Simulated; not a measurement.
Program: an electronic-structure code.

Input:

```yaml
crystal:
  lattice:
    - [5.3604, 0.0, 0.0]
    - [0.0, 5.3604, 0.0]
    - [0.0, 0.0, 17.0203]
  atoms:
    - { symbol: Ca, position: [0.0, 0.0, 0.0587534] }
    - { symbol: F, position: [0.75, 0.75, 0.1374888] }
    - { symbol: F, position: [0.25, 0.75, 0.1374888] }
    - { symbol: Ca, position: [0.5, 0.5, 0.0587534] }
    - { symbol: F, position: [0.25, 0.25, 0.1374888] }
    - { symbol: F, position: [0.75, 0.25, 0.1374888] }
    - { symbol: Ca, position: [0.0, 0.5, 0.2162242] }
    - { symbol: F, position: [0.75, 0.25, 0.2949595] }
    - { symbol: F, position: [0.25, 0.25, 0.2949595] }
    - { symbol: Ca, position: [0.5, 0.0, 0.2162242] }
    - { symbol: F, position: [0.25, 0.75, 0.2949595] }
    - { symbol: F, position: [0.75, 0.75, 0.2949595] }
    - { symbol: "N", position: [0.7591745, 0.5025107, 0.5594159] }
    - { symbol: F, position: [0.9502035, 0.6722988, 0.5714897] }
    - { symbol: F, position: [0.5166235, 0.5830478, 0.5714897] }
    - { symbol: F, position: [0.8106965, 0.2521856, 0.5714897] }
basis:
  ecutwfc: 420.0
kpoints:
  mp_grid: { grid: [2, 2, 1] }
hamiltonian:
  xc: lda
  pseudopotentials: { kind: paw, paw: { folder: soft_1 } }
scf:
  occupations: { method: fermi_dirac, width: 0.02 }
  lower_state_search: "off"
  max_iter: 76
md:
  timestep: 3
  n_steps: 25
  ensemble: nve
  initial_velocities: zero
  seed: 632266
  initial_site_velocities:
    - { site: 12, velocity: [0.01783, 0.0, -0.048989] }
    - { site: 13, velocity: [0.01783, 0.0, -0.048989] }
    - { site: 14, velocity: [0.01783, 0.0, -0.048989] }
    - { site: 15, velocity: [0.01783, 0.0, -0.048989] }
  constraints: [{ sites: [0, 3] }]
  friction: 0.01
```

Launched with:

```bash
$ dft run input.yaml --threads 1 --pin off --max-ram 3072MiB --backend cpu --events-out ev --progress --plain --runs-dir out
```

Problem. Does this input run?

Solution. The input was rejected before any iteration.

```
Error: invalid value for `md.friction`: only applies to ensemble: nvt_langevin or npt_langevin — drop it or switch ensemble
```

Timing: the LDA dynamics run behind this (16 atoms in its input) lasted 0.03 s of wall time on one thread of Intel Xeon Platinum 8259CL (Skylake/Cascade Lake). The host was shared, and the program was a development build.
